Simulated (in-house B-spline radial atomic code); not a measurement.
# Pa¹³⁺: excited configurations

How much energy does it take to promote electrons of Pa¹³⁺ to other shells? Each configuration is solved by itself and compared with the reference.

Method: Dirac-Hartree-Fock, average of configuration, Fermi nucleus, basis-set limit. Code: in-house B-spline radial atomic code version 1.

## Step 1: The atom as given

```
element       : protactinium (Z = 91)
charge        : +13
electrons     : 78
configuration : [Xe] 4f14 5d10
Hamiltonian   : Dirac-Coulomb
nucleus       : Fermi, rms radius 5.700 fm
```

The outer shells:

[Xe] 4f14 5d10
```
[Xe] core
4f [↑↓][↑↓][↑↓][↑↓][↑↓][↑↓][↑↓]
5d [↑↓][↑↓][↑↓][↑↓][↑↓]
```

Input settings:

```ini
Z = 91
electrons = 78.0
configuration = [Xe] 4f14 5d10
hamiltonian = dirac
method = hf
spin_polarised = False
nucleus = fermi
rms_radius = 5.699522479557397
mass_number = 231
atomic_mass = 231.0358825
speed_of_light = 137.035999084
```

This reference run was done before. Its total energy is -27231.874315 hartree, and its levels are (the highest eight at most):

```
orbital  occupation  energy (eV)  <r> (bohr)
  4d5/2           6      -932.12      0.3669
  4f5/2           6      -588.01      0.3580
  4f7/2           8      -577.52      0.3632
  5s1/2           2      -520.22      0.6837
  5p1/2           2      -455.01      0.7095
  5p3/2           4      -402.34      0.7779
  5d3/2           4      -301.26      0.8547
  5d5/2           6      -293.01      0.8784
```

## Step 2: [Xe] 4f13 5d10 9f1

Settings: those of step 1 with these lines changed.

```diff
@@ -2,3 +2,3 @@
 electrons = 78.0
-configuration = [Xe] 4f14 5d10
+configuration = [Xe] 4f13 5d10 9f1
 hamiltonian = dirac
```

From the run's result record (rounded, not every field):

```text
{
  "status": "converged",
  "scf [iteration, energy, orbital gradient]": [
    [1, -27185.4063646, 1.84],
    [2, -27208.9269316, 0.516],
    [3, -27212.1589545, 0.14],
    [4, -27212.3894707, 0.0516],
    [5, -27212.4099141, 0.0149],
    [6, -27212.4129727, 0.00352],
    [7, -27212.4130629, 7.59e-05],
    [8, -27212.4130629, 6.36e-06],
    [9, -27212.4130629, 2.14e-07]
  ],
  "energy [hartree]": {"total": -27212.4130629, "kinetic": 33083.3957865, "nuclear": -69324.4618808, "coulomb": 9475.36527478, "exact_exchange": -446.71224342},
  "breit [hartree]": {"gaunt": 40.35373, "retardation": -4.259023, "frequency_dependence": -0.9512341},
  "qed [hartree]": {"self_energy": 32.31044, "uehling": -7.925887, "wichmann_kroll": 0.4166024},
  "recoil [hartree]": 0.03705119,
  "total_with_corrections [hartree]": -27152.431376,
  "orbitals [hartree, bohr; first row names the columns]": [
    ["name", "occ", "eps", "<r>"],
    ["1s1/2", 2.0, -4176.9934, 0.013879],
    ["2s1/2", 2.0, -791.21786, 0.057479],
    ["2p1/2", 2.0, -761.97782, 0.046674],
    ["2p3/2", 4.0, -628.60113, 0.056726],
    ["3s1/2", 2.0, -208.93964, 0.14944],
    ["3p1/2", 2.0, -195.69466, 0.14063],
    ["3p3/2", 4.0, -164.72114, 0.15864],
    ["3d3/2", 4.0, -143.78146, 0.1371],
    ["3d5/2", 6.0, -137.51274, 0.14244],
    ["4s1/2", 2.0, -61.091482, 0.32451],
    ["4p1/2", 2.0, -55.102395, 0.32312],
    ["4p3/2", 4.0, -46.895069, 0.35736],
    ["4d3/2", 4.0, -37.289582, 0.35428],
    ["4d5/2", 6.0, -35.758119, 0.36473],
    ["5s1/2", 2.0, -20.195119, 0.67568],
    ["5p1/2", 2.0, -17.767726, 0.69975],
    ["5p3/2", 4.0, -15.759006, 0.76572],
    ["4f5/2", 5.5714, -23.1941, 0.35392],
    ["4f7/2", 7.4286, -22.801513, 0.35901],
    ["5d3/2", 4.0, -11.972727, 0.83547],
    ["5d5/2", 6.0, -11.650923, 0.85795],
    ["9f5/2", 0.42857, -1.5843985, 6.2271],
    ["9f7/2", 0.57143, -1.5798157, 6.2463]
  ],
  "sum_r [bohr^k]": {"-1": 761.9389, "1": 34.59101, "2": 61.4582},
  "energy_minus_base [hartree]": 19.4612522,
  "energy_minus_base_with_corrections [hartree]": 19.4720456
}
```

Run time: 2.2 s. Hardware: 1 thread, shared host.

energy_minus_base is the energy less that of the reference run.

## Step 3: Configuration [Kr] 4d9 4f14 5s2 5p6 5d10 8p1

Settings: those of step 2 with these lines changed.

```diff
@@ -2,3 +2,3 @@
 electrons = 78.0
-configuration = [Xe] 4f13 5d10 9f1
+configuration = [Kr] 4d9 4f14 5s2 5p6 5d10 8p1
 hamiltonian = dirac
```

From the record:

```text
{
  "status": "converged",
  "scf [iteration, energy, orbital gradient]": [
    [1, -27173.2584659, 1.85],
    [2, -27196.5588317, 0.629],
    [3, -27200.0146113, 0.173],
    [4, -27200.2514656, 0.0558],
    [5, -27200.2716983, 0.0191],
    [6, -27200.274831, 0.0044],
    [7, -27200.2749215, 7.08e-05],
    [8, -27200.2749215, 7.89e-06],
    [9, -27200.2749215, 3.05e-07]
  ],
  "energy [hartree]": {"total": -27200.2749215, "kinetic": 33069.8007006, "nuclear": -69307.0133551, "coulomb": 9482.62038797, "exact_exchange": -445.682655003},
  "breit [hartree]": {"gaunt": 40.306, "retardation": -4.251427, "frequency_dependence": -0.9511313},
  "qed [hartree]": {"self_energy": 32.31042, "uehling": -7.926275, "wichmann_kroll": 0.4166229},
  "recoil [hartree]": 0.03705404,
  "total_with_corrections [hartree]": -27140.3336614,
  "orbitals [hartree, bohr; first row names the columns]": [
    ["name", "occ", "eps", "<r>"],
    ["1s1/2", 2.0, -4177.1933, 0.013879],
    ["2s1/2", 2.0, -791.32877, 0.057473],
    ["2p1/2", 2.0, -762.11544, 0.046669],
    ["2p3/2", 4.0, -628.70917, 0.056717],
    ["3s1/2", 2.0, -208.81243, 0.14941],
    ["3p1/2", 2.0, -195.58556, 0.14059],
    ["3p3/2", 4.0, -164.59172, 0.15859],
    ["3d3/2", 4.0, -143.681, 0.1372],
    ["3d5/2", 6.0, -137.40334, 0.14255],
    ["4s1/2", 2.0, -60.896711, 0.32456],
    ["4p1/2", 2.0, -54.887602, 0.32318],
    ["4p3/2", 4.0, -46.689344, 0.35749],
    ["4d3/2", 3.6, -37.18293, 0.35639],
    ["4d5/2", 5.4, -35.654924, 0.36701],
    ["4f5/2", 6.0, -22.99501, 0.3543],
    ["4f7/2", 8.0, -22.603562, 0.35938],
    ["5s1/2", 2.0, -20.066804, 0.67579],
    ["5p1/2", 2.0, -17.639904, 0.69986],
    ["5p3/2", 4.0, -15.631619, 0.76586],
    ["5d3/2", 4.0, -11.845768, 0.83386],
    ["5d5/2", 6.0, -11.524248, 0.85621],
    ["8p1/2", 0.33333, -3.0194933, 3.4476],
    ["8p3/2", 0.66667, -2.8857539, 3.6087]
  ],
  "sum_r [bohr^k]": {"-1": 761.7472, "1": 31.91488, "2": 31.85716},
  "energy_minus_base [hartree]": 31.5993936,
  "energy_minus_base_with_corrections [hartree]": 31.5697602
}
```

It took 2.1 s on 1 thread, shared host.

## Step 4: Configuration [Kr] 4d10 4f14 5s2 5p5 5d10 6d1

Settings: those of step 3 with these lines changed.

```diff
@@ -2,3 +2,3 @@
 electrons = 78.0
-configuration = [Kr] 4d9 4f14 5s2 5p6 5d10 8p1
+configuration = [Kr] 4d10 4f14 5s2 5p5 5d10 6d1
 hamiltonian = dirac
```

From the record:

```text
{
  "status": "converged",
  "scf [iteration, energy, orbital gradient]": [
    [1, -27199.4774775, 1.76],
    [2, -27218.68495, 0.526],
    [3, -27221.8771903, 0.135],
    [4, -27222.0920538, 0.0509],
    [5, -27222.1122134, 0.0143],
    [6, -27222.1147723, 0.00487],
    [7, -27222.1149262, 5.49e-05],
    [8, -27222.1149262, 4.55e-06],
    [9, -27222.1149262, 5.18e-07]
  ],
  "energy [hartree]": {"total": -27222.1149262, "kinetic": 33088.3232563, "nuclear": -69414.1156588, "coulomb": 9551.89142407, "exact_exchange": -448.213947801},
  "breit [hartree]": {"gaunt": 40.32093, "retardation": -4.253325, "frequency_dependence": -0.9492262},
  "qed [hartree]": {"self_energy": 32.3019, "uehling": -7.924798, "wichmann_kroll": 0.4165385},
  "recoil [hartree]": 0.03704785,
  "total_with_corrections [hartree]": -27162.1658599,
  "orbitals [hartree, bohr; first row names the columns]": [
    ["name", "occ", "eps", "<r>"],
    ["1s1/2", 2.0, -4175.9661, 0.013878],
    ["2s1/2", 2.0, -790.06195, 0.057475],
    ["2p1/2", 2.0, -760.84543, 0.046671],
    ["2p3/2", 4.0, -627.44378, 0.056722],
    ["3s1/2", 2.0, -207.67803, 0.14945],
    ["3p1/2", 2.0, -194.43734, 0.14064],
    ["3p3/2", 4.0, -163.46557, 0.15867],
    ["3d3/2", 4.0, -142.54153, 0.13712],
    ["3d5/2", 6.0, -136.2703, 0.14247],
    ["4s1/2", 2.0, -60.028497, 0.32535],
    ["4p1/2", 2.0, -54.043808, 0.32433],
    ["4p3/2", 4.0, -45.897533, 0.35905],
    ["4d3/2", 4.0, -36.319366, 0.3559],
    ["4d5/2", 6.0, -34.804583, 0.36653],
    ["4f5/2", 6.0, -22.159087, 0.35736],
    ["4f7/2", 8.0, -21.773386, 0.36262],
    ["5s1/2", 2.0, -19.475747, 0.68028],
    ["5p1/2", 1.6667, -17.147611, 0.7051],
    ["5p3/2", 3.3333, -15.190391, 0.77176],
    ["5d3/2", 4.0, -11.414967, 0.8459],
    ["5d5/2", 6.0, -11.102024, 0.86859],
    ["6d3/2", 0.4, -5.6689811, 1.7131],
    ["6d5/2", 0.6, -5.58007, 1.7429]
  ],
  "sum_r [bohr^k]": {"-1": 762.9241, "1": 29.91898, "2": 20.98104},
  "energy_minus_base [hartree]": 9.75938893,
  "energy_minus_base_with_corrections [hartree]": 9.73756167
}
```

Run time: 2.1 s. Hardware: 1 thread, shared host.

## Step 5: [Kr] 4d9 4f14 5s2 5p6 5d10 9p1

Settings: those of step 4 with these lines changed.

```diff
@@ -2,3 +2,3 @@
 electrons = 78.0
-configuration = [Kr] 4d10 4f14 5s2 5p5 5d10 6d1
+configuration = [Kr] 4d9 4f14 5s2 5p6 5d10 9p1
 hamiltonian = dirac
```

From the record:

```text
{
  "status": "converged",
  "scf [iteration, energy, orbital gradient]": [
    [1, -27172.3882604, 1.85],
    [2, -27195.784027, 0.629],
    [3, -27199.2091268, 0.174],
    [4, -27199.4446026, 0.0555],
    [5, -27199.4647718, 0.0192],
    [6, -27199.4678903, 0.00435],
    [7, -27199.4679781, 6.96e-05],
    [8, -27199.4679781, 7.98e-06],
    [9, -27199.4679781, 2.97e-07]
  ],
  "energy [hartree]": {"total": -27199.4679781, "kinetic": 33068.9283139, "nuclear": -69298.6138137, "coulomb": 9475.88517868, "exact_exchange": -445.667656995},
  "breit [hartree]": {"gaunt": 40.3052, "retardation": -4.251303, "frequency_dependence": -0.9510967},
  "qed [hartree]": {"self_energy": 32.31034, "uehling": -7.926271, "wichmann_kroll": 0.4166225},
  "recoil [hartree]": 0.03705296,
  "total_with_corrections [hartree]": -27139.5274277,
  "orbitals [hartree, bohr; first row names the columns]": [
    ["name", "occ", "eps", "<r>"],
    ["1s1/2", 2.0, -4177.2851, 0.013879],
    ["2s1/2", 2.0, -791.41894, 0.057473],
    ["2p1/2", 2.0, -762.20584, 0.046668],
    ["2p3/2", 4.0, -628.79931, 0.056717],
    ["3s1/2", 2.0, -208.90131, 0.14941],
    ["3p1/2", 2.0, -195.67446, 0.14059],
    ["3p3/2", 4.0, -164.68048, 0.15859],
    ["3d3/2", 4.0, -143.77006, 0.1372],
    ["3d5/2", 6.0, -137.49236, 0.14255],
    ["4s1/2", 2.0, -60.984277, 0.32456],
    ["4p1/2", 2.0, -54.975113, 0.32317],
    ["4p3/2", 4.0, -46.776628, 0.35748],
    ["4d3/2", 3.6, -37.270442, 0.35639],
    ["4d5/2", 5.4, -35.742369, 0.367],
    ["4f5/2", 6.0, -23.082542, 0.35428],
    ["4f7/2", 8.0, -22.691067, 0.35937],
    ["5s1/2", 2.0, -20.151335, 0.67573],
    ["5p1/2", 2.0, -17.724178, 0.69979],
    ["5p3/2", 4.0, -15.715265, 0.76575],
    ["5d3/2", 4.0, -11.92891, 0.83361],
    ["5d5/2", 6.0, -11.607178, 0.85593],
    ["9p1/2", 0.33333, -2.1779473, 4.7848],
    ["9p3/2", 0.66667, -2.0959458, 4.9735]
  ],
  "sum_r [bohr^k]": {"-1": 761.6549, "1": 33.26685, "2": 44.62638},
  "energy_minus_base [hartree]": 32.4063371,
  "energy_minus_base_with_corrections [hartree]": 32.3759939
}
```

Wall time 2.2 s (1 thread, shared host).

## Step 6: Run with [Kr] 4d9 4f14 5s2 5p6 5d10 6g1

Settings: those of step 5 with these lines changed.

```diff
@@ -2,3 +2,3 @@
 electrons = 78.0
-configuration = [Kr] 4d9 4f14 5s2 5p6 5d10 9p1
+configuration = [Kr] 4d9 4f14 5s2 5p6 5d10 6g1
 hamiltonian = dirac
```

From the record:

```text
{
  "status": "converged",
  "scf [iteration, energy, orbital gradient]": [
    [1, -27173.1231707, 1.85],
    [2, -27196.5673488, 0.629],
    [3, -27200.0074439, 0.175],
    [4, -27200.2510526, 0.0551],
    [5, -27200.2722173, 0.019],
    [6, -27200.2754735, 0.00425],
    [7, -27200.275556, 5.74e-05],
    [8, -27200.2755561, 7.34e-06],
    [9, -27200.2755561, 2.77e-07]
  ],
  "energy [hartree]": {"total": -27200.2755561, "kinetic": 33069.5825857, "nuclear": -69314.7523559, "coulomb": 9490.58947807, "exact_exchange": -445.695263937},
  "breit [hartree]": {"gaunt": 40.30306, "retardation": -4.250981, "frequency_dependence": -0.951023},
  "qed [hartree]": {"self_energy": 32.31013, "uehling": -7.926255, "wichmann_kroll": 0.4166214},
  "recoil [hartree]": 0.03705524,
  "total_with_corrections [hartree]": -27140.3369436,
  "orbitals [hartree, bohr; first row names the columns]": [
    ["name", "occ", "eps", "<r>"],
    ["1s1/2", 2.0, -4177.1067, 0.013879],
    ["2s1/2", 2.0, -791.23637, 0.057473],
    ["2p1/2", 2.0, -762.02402, 0.046668],
    ["2p3/2", 4.0, -628.61663, 0.056717],
    ["3s1/2", 2.0, -208.71316, 0.1494],
    ["3p1/2", 2.0, -195.48664, 0.14059],
    ["3p3/2", 4.0, -164.49182, 0.15859],
    ["3d3/2", 4.0, -143.58264, 0.1372],
    ["3d5/2", 6.0, -137.30466, 0.14255],
    ["4s1/2", 2.0, -60.789512, 0.32455],
    ["4p1/2", 2.0, -54.780389, 0.32317],
    ["4p3/2", 4.0, -46.581106, 0.35747],
    ["4d3/2", 3.6, -37.075568, 0.35637],
    ["4d5/2", 5.4, -35.547257, 0.36698],
    ["4f5/2", 6.0, -22.888475, 0.35426],
    ["4f7/2", 8.0, -22.4969, 0.35935],
    ["5s1/2", 2.0, -19.954513, 0.67595],
    ["5p1/2", 2.0, -17.528438, 0.70011],
    ["5p3/2", 4.0, -15.521736, 0.76626],
    ["5d3/2", 4.0, -11.739829, 0.83459],
    ["5d5/2", 6.0, -11.418998, 0.85704],
    ["6g7/2", 0.44444, -2.9311935, 2.7609],
    ["6g9/2", 0.55556, -2.9318403, 2.762]
  ],
  "sum_r [bohr^k]": {"-1": 761.8322, "1": 31.13093, "2": 26.65722},
  "energy_minus_base [hartree]": 31.5987591,
  "energy_minus_base_with_corrections [hartree]": 31.5664781
}
```

It took 2.5 s on 1 thread, shared host.

Radial density 4πr²n(r) and radial functions P(r) = rR(r):

```
r (bohr)      4πr²n    4d5/2    6g9/2
 0.00170      42.21   0.0001   0.0000
 0.00268      69.87   0.0005   0.0000
 0.00423      104.4   0.0019   0.0000
 0.00667      133.5   0.0066   0.0000
  0.0105      138.6   0.0224   0.0000
  0.0166      124.0   0.0715   0.0000
  0.0261      138.9   0.2036   0.0000
  0.0411      175.2   0.4967   0.0001
  0.0648      147.1   0.9364   0.0005
   0.102      161.0   1.0948   0.0031
   0.161      135.4   0.1762   0.0147
   0.254      112.8  -1.4504   0.0542
   0.400      83.21  -1.7210   0.1538
   0.631      38.14  -0.6560   0.3406
   0.994      18.44  -0.0824   0.5272
    1.57      1.056  -0.0052   0.2860
    2.47     0.3118  -0.0002  -0.5567
    3.89     0.2350   0.0000  -0.4847
    6.13   0.001457   0.0000  -0.0381
    9.67  1.444e-08   0.0000  -0.0001
```

On the record's full grid the radial density has clear maxima near r = 0.0084, 0.041, 0.13, 0.32, 3.1 bohr.

## Step 7: All configurations in order

| net move | configuration | energy above the reference (eV) | with Breit, QED, recoil (eV) | largest <r> (bohr) |
| --- | --- | --- | --- | --- |
| 5p → 6d | [Kr] 4d10 4f14 5s2 5p5 5d10 6d1 | 265.57 | 264.97 | 1.74 |
| 4f → 9f | [Xe] 4f13 5d10 9f1 | 529.57 | 529.86 | 6.25 |
| 4d → 6g | [Kr] 4d9 4f14 5s2 5p6 5d10 6g1 | 859.85 | 858.97 | 2.76 |
| 4d → 8p | [Kr] 4d9 4f14 5s2 5p6 5d10 8p1 | 859.86 | 859.06 | 3.61 |
| 4d → 9p | [Kr] 4d9 4f14 5s2 5p6 5d10 9p1 | 881.82 | 881.00 | 4.97 |

Quantum defects of the promoted electron, δ = n − ζ/√(−2ε) with ζ = 14 and ε its orbital energy in hartree:

| promotion | δ |
| --- | --- |
| 5p → 6d | 1.823 |
| 4f → 9f | 1.129 |
| 4d → 6g | 0.218 |
| 4d → 8p | 2.217 |
| 4d → 9p | 2.206 |

What this shows: The energies run from 265.57 eV (5p → 6d) to 881.82 eV (4d → 9p). 4 of them lie more than 2 % above the ionisation threshold that Koopmans' theorem gives (293.01 eV), where such states can decay by emitting an electron. Of those tabulated, the defect is largest for 8p (2.22) and least for 6g (0.22): low angular momentum penetrates the core, high angular momentum stays outside it. Two partly filled shells share a symmetry and can mix in the average, which may lower the energy, for: 4f → 9f. These are averages over configurations, without correlation, not spectroscopic levels.
